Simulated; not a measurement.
# BN: an energy map of one atom

This session takes BN and sets out to map the energy of atom 2 (N) over a plane.

Program: an electronic-structure code. Level of theory: DFT PBEsol, scalar-relativistic, plane waves, PAW. These are calculated values, not measurements.

**1. Starting point**

The structure is orthorhombic, space group Fmm2 (No. 42). Conventional cell: a = 2.503 Å, b = 6.991 Å, c = 4.332 Å, α = 90.00°, β = 90.00°, γ = 90.00°. Around B (site symmetry mm2) lie 3 N at 1.44 Å. N (site symmetry mm2) is surrounded by 3 B at 1.44 Å.

Structure file:

```
B N
1.0
     0.00000    3.49532    2.16609
     1.25163    0.00000    2.16609
     1.25163    3.49532    0.00000
B N
1 1
Direct
  0.00005 0.00005 0.99995
  0.66665 0.66665 0.33335
```

The structure comes from the Materials Project (structure only).

**2. A first look at the start**

input.yaml

```yaml
crystal:
  lattice:
    - [0.0, 3.49531583, 2.16609124]
    - [1.2516321, 0.0, 2.16609124]
    - [1.2516321, 3.49531583, 0.0]
  atoms:
    - { symbol: B, position: [4.865e-05, 4.865e-05, 0.99995135] }
    - { symbol: "N", position: [0.66665134, 0.66665134, 0.33334866] }
basis:
  ecutwfc: 300.0
kpoints:
  mp_grid: { grid: [8, 8, 8] }
hamiltonian:
  xc: pbesol
scf:
  occupations: { method: gaussian, width: 0.1 }
output:
  forces: true
  stress: true
  eigenvalues: true
```

On the command line:

```console
$ dft run input.yaml --threads 1 --pin off --max-ram 2560MiB --backend cpu --events-out ev --progress --plain --runs-dir out
```

The program printed:

```text
[... 32 lines left out ...]
SCF 1 converged in 6 iterations: F = -533.468799 eV  dr2 = 1.81e-10
SCF converged after 6 iterations
Free energy (F): -533.468799 eV
Harris-Foulkes:  -533.468799 eV  (|F-HF|=1.60e-10)
Internal energy: -533.468799 eV  (E = F + TS)
E sigma→0 (E₀):  -533.468799 eV
Fermi energy:    6.153754 eV
--- Per-component energies (eV) ---
  E_band       = -23.840513
  E_kinetic    = 184.160685
  E_local      = -371.706722  (includes V_loc(G=0)·N_el)
  E_nonlocal   = 56.405549
  E_hartree    = 121.980439
  E_xc         = -91.666778
  E_vxc        = -114.248241  (∫ρ·V_xc dr)
  E_paw        = -198.401990  (= ΣΔE_a)
  E_vpaw       = -22.413813  (= ΣTr[D̂ρ^β])
  E_aug_tail   = 0.000988  (compensation charges beyond the density's cutoff)
  E_ewald      = -234.283781
  E_core_change = 0.042810  (= ΣΔE_core)
  E_smearing   = -0.000000  (= −TS)
  E_closure    = 0.000000  (closes the sum)
  Σ components = -533.468799   (vs F -533.468799, Δ=0.00e0)
--- Forces (eV/Å), atoms counted from 1 ---
  atom   1  B     -0.00000000     0.00000000     0.00803899
  atom   2  N      0.00000000    -0.00000000    -0.00803892
  max |Σ_I F_I| component: 6.78e-8 eV/Å
--- Stress (GPa, compression-positive) ---
        2.724334       0.000000       0.000000
        0.000000       0.377726      -0.000000
        0.000000      -0.000000       2.654418
  P = ⅓ Tr σ = 1.9188 GPa (19.188 kbar)
--- Band table (eV; the first three rows and the last of 95) ---
  k-point 0: bands = ["-13.6150", "-0.2448", "2.8732", "2.8733", "8.9093", "15.7803", "15.8220", "17.2487"]
  k-point 1: bands = ["-13.3048", "0.0569", "1.6473", "2.3003", "9.5924", "15.6051", "16.1737", "17.0852"]
  k-point 2: bands = ["-12.4166", "-0.9349", "0.9639", "1.2124", "11.1713", "13.7100", "15.3605", "20.2593"]
  k-point 94: bands = ["-10.4430", "-4.8234", "0.0307", "3.8065", "9.9930", "13.5651", "16.2897", "17.8338"]
```

Wall time 3.1 s (1 thread of AMD EPYC, shared host); peak memory 0.32 GiB.

No relaxation comes first: the listed cell is the starting point.

**3. Zero of the scan**

Edit input.yaml of step 2 so:

```diff
@@ -11,3 +11,3 @@
 kpoints:
-  mp_grid: { grid: [8, 8, 8] }
+  mp_grid: { grid: [6, 6, 6] }
 hamiltonian:
@@ -15,3 +15,3 @@
 scf:
-  occupations: { method: gaussian, width: 0.1 }
+  occupations: { method: gaussian, width: 0.05 }
 output:
```

On the command line:

```console
$ dft run input.yaml --threads 1 --pin off --max-ram 2560MiB --backend cpu --events-out ev --progress --plain --runs-dir out
```

The program printed, cut to the lines that bear on the results:

```text
Warning: basis.ecutwfc = 300 eV is below the records' recommended 420 eV, and the density's cutoff is lower with it unless basis.ecutrho_ratio is high enough to keep the records' density cutoff: compare with a run at a higher cutoff
Warning: RAYON_NUM_THREADS=1 ignored (pool sized by the plan → 1); use --threads N
[...]
Pseudopotentials: kind: paw
Pseudopotential: B, paw, valence charge 3, recommended cutoff 420 eV (normal), B.paw
Pseudopotential: N, paw, valence charge 5, recommended cutoff 420 eV (normal), N.paw
Functional definition: PBEsol
[...]
Crystal: 2 atoms, lattice volume = 18.953 Å³
Basis set: ecut = 300 eV, 221 PW (Γ), exchange–correlation on 48×30×48 points (8 copies of the dense FFT grid, shifted against one another)
Bands: 8, of which v1, the nominal top of the filled ones, is band 4 counted from 1 (3 counted from 0)
Symmetry: 4 space group operations
Space group: Fmm2 (ITA 42), of the structure as read, at distance tolerance 2.7e-5 Å
k-points: 46 of 216 (time reversal used)
[...]
SCF iter   1: F=—  HF=-533.475592 eV  |F-HF|=—  |Δ(HF+E_count)|=         —  Δρ=1.65e-2  dr2=3.06e-2  ethr=1.77e-3  ⟨swp⟩=3.9  Hψ=2393  notcnv=0
[...]
SCF iter   6: F=-533.469185 eV  HF=-533.469185 eV  |F-HF|=1.64e-10  |Δ(HF+E_count)|=   6.89e-8  Δρ=1.23e-6  dr2=1.81e-10  ethr=5.35e-10  ⟨swp⟩=2.2  Hψ=1271  notcnv=0
[...]
SCF converged after 6 iterations
Free energy (F): -533.469185 eV
[...]
E sigma→0 (E₀):  -533.469185 eV
Fermi energy:    6.136777 eV
[...]
--- Forces (eV/Å), atoms counted from 1 ---
  atom   1  B     -0.00000000     0.00000000     0.00850002
  atom   2  N      0.00000000    -0.00000000    -0.00849978
[...]
--- Stress (GPa, compression-positive) ---
        2.822957       0.000000       0.000000
        0.000000       0.328221      -0.000000
        0.000000      -0.000000       2.760758
  P = ⅓ Tr σ = 1.9706 GPa (19.706 kbar)
--- Band table (eV; the first three rows and the last of 46) ---
  k-point 0: bands = ["-13.6147", "-0.2447", "2.8739", "2.8739", "8.9091", "15.7807", "15.8225", "17.2489"]
[...]
```

Wall time 2.1 s (1 thread of AMD EPYC, shared host); peak memory 0.3 GiB.

Reference values: F = -533.4692 eV; pressure 1.97 GPa; largest force 0.009 eV/Å; gap on the mesh 3.75 eV.

**4. The scan: an energy map of one atom**

Atom 2 (N) is moved by p along (0.707, 0.707, 0.000) and q along (0.000, 0.000, 1.000) (Å), all else fixed; its images in the other cells move with it. Points alike by symmetry are run once.

**5. Point p = -0.600, q = -0.600**

Edit input.yaml of step 3 so:

```diff
@@ -7,3 +7,3 @@
     - { symbol: B, position: [4.865e-05, 4.865e-05, 0.99995135] }
-    - { symbol: "N", position: [0.66665134, 0.66665134, 0.33334866] }
+    - { symbol: "N", position: [0.6369469774, 0.4193590604, 0.2416722692] }
 basis:
```

On the command line:

```console
$ dft run input.yaml --threads 1 --pin off --max-ram 2560MiB --backend cpu --events-out ev --progress --plain --runs-dir out
```

The program printed, cut to the lines that bear on the results:

```text
Warning: basis.ecutwfc = 300 eV is below the records' recommended 420 eV, and the density's cutoff is lower with it unless basis.ecutrho_ratio is high enough to keep the records' density cutoff: compare with a run at a higher cutoff
Warning: RAYON_NUM_THREADS=1 ignored (pool sized by the plan → 1); use --threads N
[...]
[... 4 set-up lines as earlier in the session ...]
[...]
Crystal: 2 atoms, lattice volume = 18.953 Å³
Basis set: ecut = 300 eV, 221 PW (Γ), exchange–correlation on 48×30×48 points (8 copies of the dense FFT grid, shifted against one another)
Bands: 8, of which v1, the nominal top of the filled ones, is band 4 counted from 1 (3 counted from 0)
Symmetry: 1 space group operations
Space group: P1 (ITA 1), of the structure as read, at distance tolerance 2.7e-5 Å
k-points: 112 of 216 (time reversal used)
[...]
SCF iter   1: F=—  HF=-520.385640 eV  |F-HF|=—  |Δ(HF+E_count)|=         —  Δρ=3.31e-2  dr2=1.10e-1  ethr=1.77e-3  ⟨swp⟩=4.2  Hψ=5833  notcnv=0
[...]
SCF iter   6: F=-520.372254 eV  HF=-520.372254 eV  |F-HF|=6.00e-9  |Δ(HF+E_count)|=   2.35e-7  Δρ=9.59e-6  dr2=1.60e-8  ethr=1.25e-9  ⟨swp⟩=5.0  Hψ=4447  notcnv=0
[...]
SCF converged after 6 iterations
Free energy (F): -520.372254 eV
[...]
E sigma→0 (E₀):  -520.372254 eV
Fermi energy:    5.216003 eV
[...]
--- Forces (eV/Å), atoms counted from 1 ---
  atom   1  B    -63.72940633    24.53056321    -8.35454082
  atom   2  N     63.72936273   -24.53057813     8.35454843
[...]
--- Stress (GPa, compression-positive) ---
      385.915002    -228.247620      61.671705
     -228.247615      83.432039     -30.176872
       61.671735     -30.176876      59.123423
  P = ⅓ Tr σ = 176.1568 GPa (1761.568 kbar)
--- Band table (eV; the first three rows and the last of 112) ---
  k-point 0: bands = ["-13.4064", "-0.8957", "-0.0172", "4.2590", "7.0563", "12.9946", "16.9634", "20.0923"]
[...]
```

It took 3.8 s on 1 thread of AMD EPYC, shared host; peak memory 0.33 GiB.

**6. p = -0.600, q = 0.000**

Edit input.yaml of step 5 so:

```diff
@@ -7,3 +7,3 @@
     - { symbol: B, position: [4.865e-05, 4.865e-05, 0.99995135] }
-    - { symbol: "N", position: [0.6369469774, 0.4193590604, 0.2416722692] }
+    - { symbol: "N", position: [0.7754452985, 0.5578573815, 0.1031739481] }
 basis:
```

On the command line:

```console
$ dft run input.yaml --threads 1 --pin off --max-ram 2560MiB --backend cpu --events-out ev --progress --plain --runs-dir out
```

The program printed, cut to the lines that bear on the results:

```text
[...]
SCF converged after 6 iterations
Free energy (F): -529.613353 eV
[...]
E sigma→0 (E₀):  -529.613353 eV
Entropy (-TS):   -0.000000 eV (-0.000 meV/atom)
Fermi energy:    6.521722 eV
[...]
--- Forces (eV/Å), atoms counted from 1 ---
  atom   1  B    -13.17302885    -0.13108026    -9.86191129
  atom   2  N     13.17303894     0.13107902     9.86189009
[...]
--- Stress (GPa, compression-positive) ---
       73.359234     -47.080218      40.229939
      -47.080208      -4.070372     -35.918306
       40.229893     -35.918305      47.196377
  P = ⅓ Tr σ = 38.8284 GPa (388.284 kbar)
--- Band table (eV; the first three rows and the last of 112) ---
  k-point 0: bands = ["-13.3807", "-0.1034", "0.6426", "6.3227", "6.8550", "13.3850", "15.7389", "19.2496"]
[...]
```

It took 3.7 s on 1 thread of AMD EPYC, shared host; peak memory 0.32 GiB.

**7. p = -0.600, q = 0.600**

Edit input.yaml of step 6 so:

```diff
@@ -7,3 +7,3 @@
     - { symbol: B, position: [4.865e-05, 4.865e-05, 0.99995135] }
-    - { symbol: "N", position: [0.7754452985, 0.5578573815, 0.1031739481] }
+    - { symbol: "N", position: [0.9139436196, 0.6963557026, -0.0353243729] }
 basis:
```

On the command line:

```console
$ dft run input.yaml --threads 1 --pin off --max-ram 2560MiB --backend cpu --events-out ev --progress --plain --runs-dir out
```

The program printed, cut to the lines that bear on the results:

```text
Warning: basis.ecutwfc = 300 eV is below the records' recommended 420 eV, and the density's cutoff is lower with it unless basis.ecutrho_ratio is high enough to keep the records' density cutoff: compare with a run at a higher cutoff
Warning: RAYON_NUM_THREADS=1 ignored (pool sized by the plan → 1); use --threads N
[...]
[... 4 set-up lines as earlier in the session ...]
[...]
Crystal: 2 atoms, lattice volume = 18.953 Å³
Basis set: ecut = 300 eV, 221 PW (Γ), exchange–correlation on 48×30×48 points (8 copies of the dense FFT grid, shifted against one another)
Bands: 8, of which v1, the nominal top of the filled ones, is band 4 counted from 1 (3 counted from 0)
[... 2 set-up lines as earlier in the session ...]
k-points: 112 of 216 (time reversal used)
[...]
SCF iter   1: F=—  HF=-525.763321 eV  |F-HF|=—  |Δ(HF+E_count)|=         —  Δρ=2.74e-2  dr2=7.46e-2  ethr=1.77e-3  ⟨swp⟩=4.5  Hψ=5900  notcnv=0
[...]
SCF iter   6: F=-525.747626 eV  HF=-525.747626 eV  |F-HF|=2.30e-10  |Δ(HF+E_count)|=   1.08e-7  Δρ=5.46e-6  dr2=4.50e-9  ethr=1.25e-9  ⟨swp⟩=5.0  Hψ=4371  notcnv=0
[...]
SCF converged after 6 iterations
Free energy (F): -525.747626 eV
[...]
E sigma→0 (E₀):  -525.747626 eV
Fermi energy:    5.869111 eV
[...]
--- Forces (eV/Å), atoms counted from 1 ---
  atom   1  B     16.37665027     9.22186210    32.07673750
  atom   2  N    -16.37661583    -9.22193697   -32.07671657
[...]
--- Stress (GPa, compression-positive) ---
       87.131912      58.526907      67.015628
       58.526869      30.092781     115.144003
       67.015601     115.144062     197.498384
  P = ⅓ Tr σ = 104.9077 GPa (1049.077 kbar)
--- Band table (eV; the first three rows and the last of 112) ---
  k-point 0: bands = ["-13.4079", "-0.6190", "-0.1611", "5.2296", "6.8688", "14.4707", "16.5693", "19.7377"]
[...]
```

It took 3.7 s on 1 thread of AMD EPYC, shared host; peak memory 0.32 GiB.

**8. Point p = 0.000, q = -0.600**

Edit input.yaml of step 7 so:

```diff
@@ -7,3 +7,3 @@
     - { symbol: B, position: [4.865e-05, 4.865e-05, 0.99995135] }
-    - { symbol: "N", position: [0.9139436196, 0.6963557026, -0.0353243729] }
+    - { symbol: "N", position: [0.5281530189, 0.5281530189, 0.4718469811] }
 basis:
```

On the command line:

```console
$ dft run input.yaml --threads 1 --pin off --max-ram 2560MiB --backend cpu --events-out ev --progress --plain --runs-dir out
```

The program printed, cut to the lines that bear on the results:

```text
Warning: basis.ecutwfc = 300 eV is below the records' recommended 420 eV, and the density's cutoff is lower with it unless basis.ecutrho_ratio is high enough to keep the records' density cutoff: compare with a run at a higher cutoff
Warning: RAYON_NUM_THREADS=1 ignored (pool sized by the plan → 1); use --threads N
[...]
[... 4 set-up lines as earlier in the session ...]
[...]
Crystal: 2 atoms, lattice volume = 18.953 Å³
Basis set: ecut = 300 eV, 221 PW (Γ), exchange–correlation on 48×30×48 points (8 copies of the dense FFT grid, shifted against one another)
Bands: 8, of which v1, the nominal top of the filled ones, is band 4 counted from 1 (3 counted from 0)
[... 2 set-up lines as earlier in the session ...]
k-points: 46 of 216 (time reversal used)
[...]
SCF iter   1: F=—  HF=-530.607701 eV  |F-HF|=—  |Δ(HF+E_count)|=         —  Δρ=1.79e-2  dr2=2.65e-2  ethr=1.77e-3  ⟨swp⟩=4.7  Hψ=2473  notcnv=0
[...]
SCF iter   6: F=-530.607151 eV  HF=-530.607151 eV  |F-HF|=2.68e-8  |Δ(HF+E_count)|=   3.61e-6  Δρ=2.34e-5  dr2=2.97e-8  ethr=1.25e-9  ⟨swp⟩=3.8  Hψ=1855  notcnv=0
[...]
SCF converged after 6 iterations
Free energy (F): -530.607151 eV
[...]
E sigma→0 (E₀):  -530.607151 eV
Fermi energy:    6.598048 eV
[...]
--- Forces (eV/Å), atoms counted from 1 ---
  atom   1  B      0.00000000    -0.00000000    -2.73997837
  atom   2  N     -0.00000000     0.00000000     2.73993379
[...]
--- Stress (GPa, compression-positive) ---
      111.099264       0.000000      -0.000000
        0.000000      -0.372526      -0.000000
       -0.000000      -0.000000      49.256655
  P = ⅓ Tr σ = 53.3278 GPa (533.278 kbar)
--- Band table (eV; the first three rows and the last of 46) ---
  k-point 0: bands = ["-13.6213", "-2.4956", "-0.6703", "5.7293", "8.7930", "15.2581", "18.0316", "18.2100"]
[...]
```

Run time: 2.1 s. Hardware: 1 thread of AMD EPYC, shared host; peak memory 0.3 GiB.

**9. At p = 0.000, q = 0.600**

Edit input.yaml of step 8 so:

```diff
@@ -7,3 +7,3 @@
     - { symbol: B, position: [4.865e-05, 4.865e-05, 0.99995135] }
-    - { symbol: "N", position: [0.5281530189, 0.5281530189, 0.4718469811] }
+    - { symbol: "N", position: [0.8051496611, 0.8051496611, 0.1948503389] }
 basis:
```

On the command line:

```console
$ dft run input.yaml --threads 1 --pin off --max-ram 2560MiB --backend cpu --events-out ev --progress --plain --runs-dir out
```

The program printed, cut to the lines that bear on the results:

```text
Warning: basis.ecutwfc = 300 eV is below the records' recommended 420 eV, and the density's cutoff is lower with it unless basis.ecutrho_ratio is high enough to keep the records' density cutoff: compare with a run at a higher cutoff
Warning: RAYON_NUM_THREADS=1 ignored (pool sized by the plan → 1); use --threads N
[...]
[... 4 set-up lines as earlier in the session ...]
[...]
Crystal: 2 atoms, lattice volume = 18.953 Å³
Basis set: ecut = 300 eV, 221 PW (Γ), exchange–correlation on 48×30×48 points (8 copies of the dense FFT grid, shifted against one another)
Bands: 8, of which v1, the nominal top of the filled ones, is band 4 counted from 1 (3 counted from 0)
[... 2 set-up lines as earlier in the session ...]
k-points: 46 of 216 (time reversal used)
[...]
SCF iter   1: F=—  HF=-513.351648 eV  |F-HF|=—  |Δ(HF+E_count)|=         —  Δρ=7.10e-2  dr2=3.96e-1  ethr=1.77e-3  ⟨swp⟩=4.3  Hψ=2407  notcnv=0
[...]
SCF iter   7: F=-513.272378 eV  HF=-513.272378 eV  |F-HF|=2.18e-9  |Δ(HF+E_count)|=   1.93e-7  Δρ=2.35e-6  dr2=6.34e-10  ethr=8.28e-10  ⟨swp⟩=2.0  Hψ=1211  notcnv=0
[...]
SCF converged after 7 iterations
Free energy (F): -513.272378 eV
[...]
E sigma→0 (E₀):  -513.272378 eV
Fermi energy:    5.535723 eV
[...]
--- Forces (eV/Å), atoms counted from 1 ---
  atom   1  B     -0.00000000     0.00000000   119.75931025
  atom   2  N      0.00000000    -0.00000000  -119.75927869
[...]
--- Stress (GPa, compression-positive) ---
       -5.235971       0.000000      -0.000000
        0.000000       0.685917      -0.000000
       -0.000000      -0.000000     810.759638
  P = ⅓ Tr σ = 268.7365 GPa (2687.365 kbar)
--- Band table (eV; the first three rows and the last of 46) ---
  k-point 0: bands = ["-13.3607", "-2.1378", "-0.7270", "3.1008", "8.8057", "14.9257", "14.9820", "19.9412"]
[...]
```

Wall time 2.5 s (1 thread of AMD EPYC, shared host); peak memory 0.31 GiB.

**10. p = -0.600, q = -0.300**

Edit input.yaml of step 9 so:

```diff
@@ -7,3 +7,3 @@
     - { symbol: B, position: [4.865e-05, 4.865e-05, 0.99995135] }
-    - { symbol: "N", position: [0.8051496611, 0.8051496611, 0.1948503389] }
+    - { symbol: "N", position: [0.706196138, 0.488608221, 0.1724231087] }
 basis:
```

On the command line:

```console
$ dft run input.yaml --threads 1 --pin off --max-ram 2560MiB --backend cpu --events-out ev --progress --plain --runs-dir out
```

The program printed, cut to the lines that bear on the results:

```text
Warning: basis.ecutwfc = 300 eV is below the records' recommended 420 eV, and the density's cutoff is lower with it unless basis.ecutrho_ratio is high enough to keep the records' density cutoff: compare with a run at a higher cutoff
Warning: RAYON_NUM_THREADS=1 ignored (pool sized by the plan → 1); use --threads N
[...]
[... 4 set-up lines as earlier in the session ...]
[...]
Crystal: 2 atoms, lattice volume = 18.953 Å³
Basis set: ecut = 300 eV, 221 PW (Γ), exchange–correlation on 48×30×48 points (8 copies of the dense FFT grid, shifted against one another)
Bands: 8, of which v1, the nominal top of the filled ones, is band 4 counted from 1 (3 counted from 0)
[... 2 set-up lines as earlier in the session ...]
k-points: 112 of 216 (time reversal used)
[...]
SCF iter   1: F=—  HF=-525.003668 eV  |F-HF|=—  |Δ(HF+E_count)|=         —  Δρ=2.20e-2  dr2=4.50e-2  ethr=1.77e-3  ⟨swp⟩=4.1  Hψ=5788  notcnv=0
[...]
SCF iter   7: F=-524.997856 eV  HF=-524.997856 eV  |F-HF|=6.02e-10  |Δ(HF+E_count)|=   1.11e-7  Δρ=5.84e-6  dr2=3.91e-9  ethr=1.25e-9  ⟨swp⟩=5.0  Hψ=4489  notcnv=0
[...]
SCF converged after 7 iterations
Free energy (F): -524.997856 eV
[...]
E sigma→0 (E₀):  -524.997856 eV
Fermi energy:    5.847754 eV
[...]
--- Forces (eV/Å), atoms counted from 1 ---
  atom   1  B    -37.21405050    11.46541334   -18.87671893
  atom   2  N     37.21404110   -11.46530811    18.87671067
[...]
--- Stress (GPa, compression-positive) ---
      220.060145    -133.241736     109.352672
     -133.241744      37.195366     -68.170139
      109.352671     -68.170140      70.698723
  P = ⅓ Tr σ = 109.3181 GPa (1093.181 kbar)
--- Band table (eV; the first three rows and the last of 112) ---
  k-point 0: bands = ["-13.5119", "-0.5379", "0.4397", "5.3955", "7.1213", "13.4398", "13.9299", "19.7068"]
[...]
```

Wall time 4.4 s (1 thread of AMD EPYC, shared host); peak memory 0.3 GiB.

**11. p = -0.600, q = 0.300**

Edit input.yaml of step 10 so:

```diff
@@ -7,3 +7,3 @@
     - { symbol: B, position: [4.865e-05, 4.865e-05, 0.99995135] }
-    - { symbol: "N", position: [0.706196138, 0.488608221, 0.1724231087] }
+    - { symbol: "N", position: [0.844694459, 0.627106542, 0.0339247876] }
 basis:
```

On the command line:

```console
$ dft run input.yaml --threads 1 --pin off --max-ram 2560MiB --backend cpu --events-out ev --progress --plain --runs-dir out
```

The program printed, cut to the lines that bear on the results:

```text
[...]
SCF converged after 6 iterations
Free energy (F): -530.474301 eV
[...]
E sigma→0 (E₀):  -530.474010 eV
Entropy (-TS):   -0.000582 eV (-0.291 meV/atom)
Fermi energy:    6.525182 eV
[...]
--- Forces (eV/Å), atoms counted from 1 ---
  atom   1  B     -0.87659102    -2.07349305     4.49068729
  atom   2  N      0.87659533     2.07338402    -4.49070402
[...]
--- Stress (GPa, compression-positive) ---
       38.507537      -3.226121       2.403980
       -3.226183     -10.927808      15.750638
        2.403939      15.750707      50.236191
  P = ⅓ Tr σ = 25.9386 GPa (259.386 kbar)
--- Band table (eV; the first three rows and the last of 112) ---
  k-point 0: bands = ["-13.3209", "-0.0579", "0.0119", "6.4274", "6.6695", "14.4035", "17.4220", "19.2918"]
[...]
```

Run time: 3.8 s. Hardware: 1 thread of AMD EPYC, shared host; peak memory 0.32 GiB.

**12. At p = -0.300, q = -0.600**

Edit input.yaml of step 11 so:

```diff
@@ -7,3 +7,3 @@
     - { symbol: B, position: [4.865e-05, 4.865e-05, 0.99995135] }
-    - { symbol: "N", position: [0.844694459, 0.627106542, 0.0339247876] }
+    - { symbol: "N", position: [0.5825499982, 0.4737560397, 0.3567596251] }
 basis:
```

On the command line:

```console
$ dft run input.yaml --threads 1 --pin off --max-ram 2560MiB --backend cpu --events-out ev --progress --plain --runs-dir out
```

The program printed, cut to the lines that bear on the results:

```text
[...]
SCF converged after 7 iterations
Free energy (F): -527.914961 eV
[...]
E sigma→0 (E₀):  -527.914961 eV
Fermi energy:    6.311529 eV
[...]
--- Forces (eV/Å), atoms counted from 1 ---
  atom   1  B    -28.76024572     2.76972859    -3.65935812
  atom   2  N     28.76023560    -2.76974147     3.65935080
[...]
--- Stress (GPa, compression-positive) ---
      213.167053     -51.493555      26.324882
      -51.493566       4.022556      -6.709848
       26.324898      -6.709847      54.727926
  P = ⅓ Tr σ = 90.6392 GPa (906.392 kbar)
--- Band table (eV; the first three rows and the last of 112) ---
  k-point 0: bands = ["-13.5626", "-1.7874", "-0.7396", "5.2754", "8.1674", "15.6399", "16.9219", "18.8279"]
[...]
```

It took 4.2 s on 1 thread of AMD EPYC, shared host; peak memory 0.32 GiB.

(Continued in part 2 of 2.)
